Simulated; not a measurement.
**AlGaN2: H interstitial**

What does a H interstitial cost in AlGaN2, and how do its neighbours move? It is set in a cell of 36 host atoms, in the charges +1, 0, -1.

Computed with an electronic-structure code (DFT PBE, scalar-relativistic, plane waves, PAW, unless a step's input says otherwise).

2 further runs of the same task are left out: 2 set aside as unsound or not needed.

## 1. The starting structure

It takes space group P3m1 (No. 156, trigonal). The conventional cell has a = 3.172 Å, b = 3.172 Å, c = 5.143 Å, α = 90.00°, β = 90.00°, γ = 120.00°. Al (site symmetry 3m) is surrounded by 4 N at 1.91 to 1.92 Å. Ga (site symmetry 3m) has 4 N at 1.95 to 1.98 Å as nearest neighbours. Around N (site symmetry 3m) lie 3 Al at 1.92 Å and 1 Ga at 1.98 Å. Around N (site symmetry 3m) lie 1 Al at 1.91 Å and 3 Ga at 1.95 Å.

Coordinates:

```cif
data_structure
_symmetry_space_group_name_H-M 'P3m1'
_symmetry_Int_Tables_number 156
_cell_length_a 3.1722
_cell_length_b 3.1722
_cell_length_c 5.1428
_cell_angle_alpha 90.000
_cell_angle_beta 90.000
_cell_angle_gamma 120.000
_cell_volume 44.82
loop_
_atom_site_label
_atom_site_type_symbol
_atom_site_symmetry_multiplicity
_atom_site_Wyckoff_symbol
_atom_site_fract_x
_atom_site_fract_y
_atom_site_fract_z
_atom_site_occupancy
Al1 Al 1 a 0.00000 0.00000 0.99930 1
Ga1 Ga 1 c 0.66667 0.33333 0.49727 1
N1 N 1 c 0.66667 0.33333 0.11166 1
N2 N 1 a 0.00000 0.00000 0.62817 1
```

It goes back to an entry of the Materials Project, which need not be the stable form.

This cell was relaxed beforehand with the same method: volume 11.20 Å³/atom, gap on the mesh 2.69 eV.

The host's static dielectric tensor, from an earlier linear-response run, has a mean of 9.71.

## 2. Host supercell without the defect

Input file input.yaml:

```yaml
crystal:
  lattice:
    - [1.0e-10, 5.4944476069, -5.1427755738]
    - [4.7583312073, -2.7472238035, -5.1427755738]
    - [-4.7583312073, -2.7472238034, -5.1427755738]
  atoms:
    - { symbol: Al, position: [0.0002348709, 0.0002348709, 0.0002348709] }
    - { symbol: Al, position: [0.3335682043, 0.6669015376, 0.0002348709] }
    - { symbol: Al, position: [0.0002348709, 0.3335682043, 0.6669015376] }
    - { symbol: Al, position: [0.6669015376, 0.3335682043, 0.0002348709] }
    - { symbol: Al, position: [0.3335682043, 0.0002348709, 0.6669015376] }
    - { symbol: Al, position: [0.0002348709, 0.6669015376, 0.3335682043] }
    - { symbol: Al, position: [0.6669015376, 0.6669015376, 0.6669015376] }
    - { symbol: Al, position: [0.3335682043, 0.3335682043, 0.3335682043] }
    - { symbol: Al, position: [0.6669015376, 0.0002348709, 0.3335682043] }
    - { symbol: Ga, position: [0.9453540963, 0.2786874296, 0.2786874296] }
    - { symbol: Ga, position: [0.2786874296, 0.9453540963, 0.2786874296] }
    - { symbol: Ga, position: [0.9453540963, 0.612020763, 0.9453540963] }
    - { symbol: Ga, position: [0.612020763, 0.612020763, 0.2786874296] }
    - { symbol: Ga, position: [0.2786874296, 0.2786874296, 0.9453540963] }
    - { symbol: Ga, position: [0.9453540963, 0.9453540963, 0.612020763] }
    - { symbol: Ga, position: [0.612020763, 0.9453540963, 0.9453540963] }
    - { symbol: Ga, position: [0.2786874296, 0.612020763, 0.612020763] }
    - { symbol: Ga, position: [0.612020763, 0.2786874296, 0.612020763] }
    - { symbol: "N", position: [0.0738899677, 0.407223301, 0.407223301] }
    - { symbol: "N", position: [0.407223301, 0.0738899677, 0.407223301] }
    - { symbol: "N", position: [0.0738899677, 0.7405566343, 0.0738899677] }
    - { symbol: "N", position: [0.7405566343, 0.7405566343, 0.407223301] }
    - { symbol: "N", position: [0.407223301, 0.407223301, 0.0738899677] }
    - { symbol: "N", position: [0.0738899677, 0.0738899677, 0.7405566343] }
    - { symbol: "N", position: [0.7405566343, 0.0738899677, 0.0738899677] }
    - { symbol: "N", position: [0.407223301, 0.7405566343, 0.7405566343] }
    - { symbol: "N", position: [0.7405566343, 0.407223301, 0.7405566343] }
    - { symbol: "N", position: [0.123943284, 0.123943284, 0.123943284] }
    - { symbol: "N", position: [0.4572766173, 0.7906099507, 0.123943284] }
    - { symbol: "N", position: [0.123943284, 0.4572766173, 0.7906099507] }
    - { symbol: "N", position: [0.7906099507, 0.4572766173, 0.123943284] }
    - { symbol: "N", position: [0.4572766173, 0.123943284, 0.7906099507] }
    - { symbol: "N", position: [0.123943284, 0.7906099507, 0.4572766173] }
    - { symbol: "N", position: [0.7906099507, 0.7906099507, 0.7906099507] }
    - { symbol: "N", position: [0.4572766173, 0.4572766173, 0.4572766173] }
    - { symbol: "N", position: [0.7906099507, 0.123943284, 0.4572766173] }
basis:
  ecutwfc: 420
  xc_grid: 2
kpoints:
  mp_grid: { grid: [1, 1, 1], shift: [0.0, 0.0, 0.0] }
hamiltonian:
  xc: pbe
scf:
  occupations: { method: gaussian, width: 0.01 }
output:
  forces: true
  stress: true
  eigenvalues: true
```

Run with:

```bash
$ dft run input.yaml --threads 4 --pin off --max-ram 8192MiB --backend cpu --events-out ev --progress --plain --runs-dir out
```

The program printed (excerpt; [...] marks lines left out):

```text
Warning: RAYON_NUM_THREADS=4 ignored (pool sized by the plan → 4); use --threads N
[...]
Pseudopotentials: kind: paw
Pseudopotential: Al, paw, valence charge 3, recommended cutoff 420 eV (normal), Al.paw
Pseudopotential: Ga, paw, valence charge 13, recommended cutoff 420 eV (normal), Ga.paw
Pseudopotential: N, paw, valence charge 5, recommended cutoff 420 eV (normal), N.paw
Functional definition: PBE
[...]
Crystal: 36 atoms, lattice volume = 403.364 Å³
Basis set: ecut = 420 eV, 7913 PW (Γ), exchange–correlation on 108×108×108 points (8 copies of the dense FFT grid, shifted against one another)
Bands: 153, of which v1, the nominal top of the filled ones, is band 117 counted from 1 (116 counted from 0)
Symmetry: 54 space group operations
Space group: P3m1 (ITA 156), of the structure as read, at distance tolerance 7.4e-5 Å
k-points: 1
[...]
SCF iter   1: F=—  HF=-45826.648569 eV  |F-HF|=—  |Δ(HF+E_count)|=         —  Δρ=5.89e-3  dr2=1.27e-1  ethr=1.77e-3  ⟨swp⟩=7.0  Hψ=558  notcnv=0  defer=19
[...]
SCF iter   8: F=-45826.629338 eV  HF=-45826.629337 eV  |F-HF|=4.81e-8  |Δ(HF+E_count)|=   4.54e-7  Δρ=3.74e-6  dr2=5.54e-8  ethr=4.27e-11  ⟨swp⟩=9.0  Hψ=649  notcnv=0
[...]
SCF converged after 8 iterations
Free energy (F): -45826.629338 eV
[...]
E sigma→0 (E₀):  -45826.629338 eV
Fermi energy:    9.618350 eV
[...]
--- Forces (eV/Å), atoms counted from 1 ---
  atom   1  Al    -0.00000000     0.00000000     0.05706612
  atom   2  Al    -0.00000000     0.00000000     0.05706612
  atom   3  Al    -0.00000000     0.00000000     0.05706612
  atom   4  Al    -0.00000000     0.00000000     0.05706612
  atom   5  Al    -0.00000000     0.00000000     0.05706612
  atom   6  Al    -0.00000000     0.00000000     0.05706612
  atom   7  Al    -0.00000000     0.00000000     0.05706612
  atom   8  Al    -0.00000000     0.00000000     0.05706612
[...]
--- Stress (GPa, compression-positive) ---
        0.145437       0.000000       0.000000
        0.000000       0.145437      -0.000000
        0.000000      -0.000000      -0.892846
  P = ⅓ Tr σ = -0.2007 GPa (-2.007 kbar)
--- Band table (eV) ---
[...]
```

It took 2.4 s on 4 threads of Arm Neoverse V1, shared host; peak memory 0.53 GiB.

The supercell's rows, in vectors of the relaxed cell: 1 2 -1; 1 -1 -1; -2 -1 -1.

## 3. Setting up the defect

The extra atom is put at (0.111, 0.799, 0.799) of the supercell, the middle of a void of radius 2.00 Å. The other atoms start on their ideal sites. Its neighbours are 2 N at 2.00 Å, 2 Ga at 2.07 Å, 1 N at 2.15 Å, 1 Ga at 2.21 Å, 1 Al at 2.28 Å.

## 4. Relaxing the defect, charge 0

input.yaml: that of step 2 with these lines changed.

```diff
@@ -6,3 +6,3 @@
   atoms:
-    - { symbol: Al, position: [0.0002348709, 0.0002348709, 0.0002348709] }
+    - { symbol: Al, position: [0.0002348709, 0.0002348709, 0.0002348709], spin: 0.125 }
     - { symbol: Al, position: [0.3335682043, 0.6669015376, 0.0002348709] }
@@ -17,8 +17,8 @@
     - { symbol: Ga, position: [0.2786874296, 0.9453540963, 0.2786874296] }
-    - { symbol: Ga, position: [0.9453540963, 0.612020763, 0.9453540963] }
+    - { symbol: Ga, position: [0.9453540963, 0.612020763, 0.9453540963], spin: 0.125 }
     - { symbol: Ga, position: [0.612020763, 0.612020763, 0.2786874296] }
     - { symbol: Ga, position: [0.2786874296, 0.2786874296, 0.9453540963] }
-    - { symbol: Ga, position: [0.9453540963, 0.9453540963, 0.612020763] }
+    - { symbol: Ga, position: [0.9453540963, 0.9453540963, 0.612020763], spin: 0.125 }
     - { symbol: Ga, position: [0.612020763, 0.9453540963, 0.9453540963] }
-    - { symbol: Ga, position: [0.2786874296, 0.612020763, 0.612020763] }
+    - { symbol: Ga, position: [0.2786874296, 0.612020763, 0.612020763], spin: 0.125 }
     - { symbol: Ga, position: [0.612020763, 0.2786874296, 0.612020763] }
@@ -26,8 +26,8 @@
     - { symbol: "N", position: [0.407223301, 0.0738899677, 0.407223301] }
-    - { symbol: "N", position: [0.0738899677, 0.7405566343, 0.0738899677] }
+    - { symbol: "N", position: [0.0738899677, 0.7405566343, 0.0738899677], spin: 0.125 }
     - { symbol: "N", position: [0.7405566343, 0.7405566343, 0.407223301] }
     - { symbol: "N", position: [0.407223301, 0.407223301, 0.0738899677] }
-    - { symbol: "N", position: [0.0738899677, 0.0738899677, 0.7405566343] }
+    - { symbol: "N", position: [0.0738899677, 0.0738899677, 0.7405566343], spin: 0.125 }
     - { symbol: "N", position: [0.7405566343, 0.0738899677, 0.0738899677] }
-    - { symbol: "N", position: [0.407223301, 0.7405566343, 0.7405566343] }
+    - { symbol: "N", position: [0.407223301, 0.7405566343, 0.7405566343], spin: 0.125 }
     - { symbol: "N", position: [0.7405566343, 0.407223301, 0.7405566343] }
@@ -42,2 +42,13 @@
     - { symbol: "N", position: [0.7906099507, 0.123943284, 0.4572766173] }
+    - { symbol: H, position: [0.1111111111, 0.7986111111, 0.7986111111], spin: 0.125 }
+  host:
+    lattice:
+      - [3.1722208049, 0.0, 0.0]
+      - [-1.5861104024, 2.7472238034, 0.0]
+      - [0.0, 0.0, 5.1427755738]
+    atoms:
+      - { symbol: Al, position: [0.0, 0.0, 0.9992953872] }
+      - { symbol: Ga, position: [0.6666666667, 0.3333333333, 0.4972710445] }
+      - { symbol: "N", position: [0.6666666667, 0.3333333333, 0.1116634303] }
+      - { symbol: "N", position: [0.0, 0.0, 0.628170148] }
 basis:
@@ -53,3 +64,13 @@
   forces: true
-  stress: true
+  stress: false
   eigenvalues: true
+  populations: true
+  charged_corrections:
+    defect_position: [0.11111111, 0.79861111, 0.79861111]
+    epsilon: [[9.3114, 0.0, 0.0], [0.0, 9.3114, 0.0], [0.0, 0.0, 10.5144]]
+magnetization:
+  spin_polarized: true
+relax:
+  adjacent_minimum: "off"
+  f_tol: 0.025
+  max_steps: 45
```

Run with:

```bash
$ dft run input.yaml --threads 4 --pin off --max-ram 8192MiB --backend cpu --events-out ev --progress --plain --runs-dir out
```

The program printed (excerpt; [...] marks lines left out):

```text
Warning: RAYON_NUM_THREADS=4 ignored (pool sized by the plan → 4); use --threads N
[...]
Pseudopotentials: kind: paw
Pseudopotential: Al, paw, valence charge 3, recommended cutoff 420 eV (normal), Al.paw
Pseudopotential: Ga, paw, valence charge 13, recommended cutoff 420 eV (normal), Ga.paw
Pseudopotential: N, paw, valence charge 5, recommended cutoff 420 eV (normal), N.paw
Pseudopotential: H, paw, valence charge 1, recommended cutoff 420 eV (normal), H.paw
Functional definition: PBE
[...]
Crystal: 37 atoms, lattice volume = 403.364 Å³
Basis set: ecut = 420 eV, 7913 PW (Γ), exchange–correlation on 108×108×108 points (8 copies of the dense FFT grid, shifted against one another)
Bands: 155, of which v1, the nominal top of the filled ones, is band 118 counted from 1 (117 counted from 0)
Symmetry: 2 space group operations
Space group: Cm (ITA 8), of the structure as read, at distance tolerance 7.4e-5 Å
[...]
relax step   1: F+E_penalty+E_count = -45839.78773285 eV  Δ(F+E_penalty+E_count) = +0.000e0 eV  max|allowed force component| = 5.276e-1 eV/Å  Δτ_max = 0.0000 Å  (12 SCF iters, dr2 threshold 1.56e-5 eV, accepted)
[...]
relax step   2: F+E_penalty+E_count = -45839.84818195 eV  Δ(F+E_penalty+E_count) = -6.045e-2 eV  max|allowed force component| = 2.424e-1 eV/Å  Δτ_max = 0.1043 Å  (6 SCF iters, dr2 threshold 1.74e-5 eV, accepted)
[...]
relax step   3: F+E_penalty+E_count = -45839.86267107 eV  Δ(F+E_penalty+E_count) = -1.449e-2 eV  max|allowed force component| = 6.571e-2 eV/Å  Δτ_max = 0.0274 Å  (6 SCF iters, dr2 threshold 3.67e-6 eV, accepted)
[...]
spin=Collinear: Resta preconditioning applied to the charge; magnetization (m = ρ↑ − ρ↓) channel mixes plain (no charge-response kernel on spin).
[...]
SCF iter   4: F=—  HF=-45839.863867 eV  |F-HF|=—  |Δ(HF+E_count)|=   1.24e-5  Δρ=1.78e-5 (↑1.78e-5 ↓1.28e-5)  dr2=2.47e-6  dr2_m=2.49e-7  M=1.000 μB ∫|m|=1.089 μB  β_m=0.79  ethr=9.92e-9  ⟨swp⟩=2.0  Hψ=480  notcnv=0  defer=57
```

## 5. More of the same log: H interstitial, charge +0, atoms relaxed at the host's cell

Output, continued (excerpt; [...] marks lines left out):

```text
SCF iter   5: F=—  HF=-45839.863867 eV  |F-HF|=—  |Δ(HF+E_count)|=   3.85e-7  Δρ=3.95e-6 (↑3.90e-6 ↓3.95e-6)  dr2=2.02e-7  dr2_m=4.08e-9  M=1.000 μB ∫|m|=1.089 μB  β_m=0.69  ethr=1.05e-9  ⟨swp⟩=2.0  Hψ=478  notcnv=0  defer=57
[...]
SCF iter   7: F=-45839.863867 eV  HF=-45839.863867 eV  |F-HF|=9.31e-10  |Δ(HF+E_count)|=   1.68e-8  Δρ=5.22e-7 (↑5.22e-7 ↓5.16e-7)  dr2=3.36e-9  dr2_m=2.14e-10  M=1.000 μB ∫|m|=1.089 μB  ethr=8.39e-12  ⟨swp⟩=1.0  Hψ=806  notcnv=0
[...]
relax step   4: F+E_penalty+E_count = -45839.86386687 eV  Δ(F+E_penalty+E_count) = -1.196e-3 eV  max|allowed force component| = 8.855e-3 eV/Å  Δτ_max = 0.0149 Å  (7 SCF iters, accepted)
SCF converged after 7 iterations
Magnetization: 1.0000 μB (118.0000 up, 117.0000 down)
Absolute magnetization: 1.0914 μB (∫|ρ↑−ρ↓|, with the PAW one-centre terms)
[...]
     9     Ga     12.2347     0.0007
    10     Ga     12.2323     0.0049
    11     Ga     12.2684     0.0099
    12     Ga     12.2347     0.0007
    13     Ga     12.2323     0.0049
    14     Ga     12.2684     0.0099
    15     Ga     12.2323     0.0049
    16     Ga     12.2683     0.0100
    17     Ga     12.2347     0.0007
    18      N      5.9682     0.0009
    19      N      5.9669    -0.0003
    20      N      5.9500     0.0789
    21      N      5.9682     0.0009
    22      N      5.9669    -0.0003
    23      N      5.9500     0.0789
    24      N      5.9670    -0.0003
    25      N      5.9502     0.0779
    26      N      5.9682     0.0009
    27      N      5.8192     0.0026
    28      N      5.8192     0.0026
    29      N      5.8193     0.0253
    30      N      5.8142     0.0012
    31      N      5.8192     0.0026
    32      N      5.8193     0.0253
    33      N      5.8193     0.0257
    34      N      5.8142     0.0012
    35      N      5.8142     0.0012
    36      H      0.9218     0.5358
  spilling = 0.003994 (of n_electrons = 235.000000)
```

Wall time 17 s (4 threads of Arm Neoverse V1, shared host); peak memory 0.72 GiB.

Step by step:

```tsv
step	energy from step 1 (eV/cell)	largest force component (eV/Å)
1	0.0000	0.5276
2	-0.0604	0.2424
3	-0.0749	0.0657
4	-0.0761	0.0089
```

Step 1 is the start.

The atom that moved most is H37, by 0.13 Å.

The cell's moment is 1.00 μB; within the atoms' spheres the largest parts sit on H37 (0.47).

## 6. Relaxing the defect, charge +1


Input file input.yaml:

```yaml
crystal:
  lattice:
    - [1.0e-10, 5.4944476069, -5.1427755738]
    - [4.7583312073, -2.7472238035, -5.1427755738]
    - [-4.7583312073, -2.7472238034, -5.1427755738]
  atoms:
    - { symbol: Al, position: [-0.0001547047, 0.0018350389, 0.0018350389] }
    - { symbol: Al, position: [0.3346186183, 0.6670636991, 0.0018102427] }
    - { symbol: Al, position: [-0.0012176167, 0.3339994351, 0.6660032496] }
    - { symbol: Al, position: [0.6667473761, 0.3339667297, 0.0001833598] }
    - { symbol: Al, position: [0.3346186183, 0.0018102427, 0.6670636991] }
    - { symbol: Al, position: [-0.0012176167, 0.6660032496, 0.3339994351] }
    - { symbol: Al, position: [0.6667566078, 0.666029161, 0.666029161] }
    - { symbol: Al, position: [0.3329931489, 0.3339514254, 0.3339514254] }
    - { symbol: Al, position: [0.6667473761, 0.0001833598, 0.3339667297] }
    - { symbol: Ga, position: [0.9445878967, 0.2786317935, 0.2786317935] }
    - { symbol: Ga, position: [0.2781476111, 0.9453513783, 0.2785516684] }
    - { symbol: Ga, position: [0.94537784, 0.6126170711, 0.9421787187] }
    - { symbol: Ga, position: [0.6114094844, 0.6118035859, 0.2786419156] }
    - { symbol: Ga, position: [0.2781476111, 0.2785516684, 0.9453513783] }
    - { symbol: Ga, position: [0.94537784, 0.9421787187, 0.6126170711] }
    - { symbol: Ga, position: [0.6113364259, 0.9453750611, 0.9453750611] }
    - { symbol: Ga, position: [0.2749393704, 0.612607692, 0.612607692] }
    - { symbol: Ga, position: [0.6114094844, 0.2786419156, 0.6118035859] }
    - { symbol: "N", position: [0.073625342, 0.4076126433, 0.4076126433] }
    - { symbol: "N", position: [0.4075524453, 0.0747264612, 0.4081585423] }
    - { symbol: "N", position: [0.0753806753, 0.7425939854, 0.075994685] }
    - { symbol: "N", position: [0.7403928423, 0.7408501243, 0.4076229467] }
    - { symbol: "N", position: [0.4075524453, 0.4081585423, 0.0747264612] }
    - { symbol: "N", position: [0.0753806753, 0.075994685, 0.7425939854] }
    - { symbol: "N", position: [0.7409523005, 0.0747659035, 0.0747659035] }
    - { symbol: "N", position: [0.4087657261, 0.7425509201, 0.7425509201] }
    - { symbol: "N", position: [0.7403928423, 0.4076229467, 0.7408501243] }
    - { symbol: "N", position: [0.1242287704, 0.124884603, 0.124884603] }
    - { symbol: "N", position: [0.4576689795, 0.7914467031, 0.1248571469] }
    - { symbol: "N", position: [0.1233355089, 0.4536408684, 0.7905744598] }
    - { symbol: "N", position: [0.7910836877, 0.4582960465, 0.1236162581] }
    - { symbol: "N", position: [0.4576689795, 0.1248571469, 0.7914467031] }
    - { symbol: "N", position: [0.1233355089, 0.7905744598, 0.4536408684] }
    - { symbol: "N", position: [0.7863876558, 0.7905795498, 0.7905795498] }
    - { symbol: "N", position: [0.4564003137, 0.4582892351, 0.4582892351] }
    - { symbol: "N", position: [0.7910836877, 0.1236162581, 0.4582960465] }
    - { symbol: H, position: [0.1200973236, 0.787748773, 0.787748773] }
  host:
    lattice:
      - [3.1722208049, 0.0, 0.0]
      - [-1.5861104024, 2.7472238034, 0.0]
      - [0.0, 0.0, 5.1427755738]
    atoms:
      - { symbol: Al, position: [0.0, 0.0, 0.9992953872] }
      - { symbol: Ga, position: [0.6666666667, 0.3333333333, 0.4972710445] }
      - { symbol: "N", position: [0.6666666667, 0.3333333333, 0.1116634303] }
      - { symbol: "N", position: [0.0, 0.0, 0.628170148] }
total_charge: 1
basis:
  ecutwfc: 420
  xc_grid: 2
kpoints:
  mp_grid: { grid: [1, 1, 1], shift: [0.0, 0.0, 0.0] }
hamiltonian:
  xc: pbe
scf:
  occupations: { method: gaussian, width: 0.01 }
output:
  forces: true
  stress: false
  eigenvalues: true
  charged_corrections:
    defect_position: [0.11111111, 0.79861111, 0.79861111]
    epsilon: [[9.3114, 0.0, 0.0], [0.0, 9.3114, 0.0], [0.0, 0.0, 10.5144]]
relax:
  adjacent_minimum: "off"
  f_tol: 0.025
  max_steps: 45
```

Run with:

```bash
$ dft run input.yaml --threads 4 --pin off --max-ram 8192MiB --backend cpu --events-out ev --progress --plain --runs-dir out
```

The program printed (excerpt; [...] marks lines left out):

```text
Warning: RAYON_NUM_THREADS=4 ignored (pool sized by the plan → 4); use --threads N
[...]
Pseudopotentials: kind: paw
Pseudopotential: Al, paw, valence charge 3, recommended cutoff 420 eV (normal), Al.paw
Pseudopotential: Ga, paw, valence charge 13, recommended cutoff 420 eV (normal), Ga.paw
Pseudopotential: N, paw, valence charge 5, recommended cutoff 420 eV (normal), N.paw
Pseudopotential: H, paw, valence charge 1, recommended cutoff 420 eV (normal), H.paw
Functional definition: PBE
[...]
Crystal: 37 atoms, lattice volume = 403.364 Å³
Basis set: ecut = 420 eV, 7913 PW (Γ), exchange–correlation on 108×108×108 points (8 copies of the dense FFT grid, shifted against one another)
Bands: 154, of which v1, the nominal top of the filled ones, is band 117 counted from 1 (116 counted from 0)
Symmetry: 2 space group operations
Space group: Cm (ITA 8), of the structure as read, at distance tolerance 7.4e-5 Å
k-points: 1
[...]
SCF iter   1: F=—  HF=-45849.051014 eV  |F-HF|=—  |Δ(HF+E_count)|=         —  Δρ=2.51e-2  dr2=3.90e0  ethr=1.77e-3  ⟨swp⟩=6.0  Hψ=610  notcnv=0  defer=2
[...]
relax step   1: F+E_penalty+E_count = -45847.96527276 eV  Δ(F+E_penalty+E_count) = +0.000e0 eV  max|allowed force component| = 1.010e0 eV/Å  Δτ_max = 0.0000 Å  (18 SCF iters, dr2 threshold 1.56e-5 eV, accepted)
[...]
relax step   5: F+E_penalty+E_count = -45849.58190922 eV  Δ(F+E_penalty+E_count) = -1.122e-1 eV  max|allowed force component| = 5.176e-1 eV/Å  Δτ_max = 0.1830 Å  (6 SCF iters, dr2 threshold 1.00e-4 eV, accepted)
relax step   6: F+E_penalty+E_count = -45849.62809201 eV  Δ(F+E_penalty+E_count) = -4.618e-2 eV  max|allowed force component| = 3.232e-1 eV/Å  Δτ_max = 0.0771 Å  (6 SCF iters, dr2 threshold 6.18e-5 eV, accepted)
```

[end of part 1 of 2]
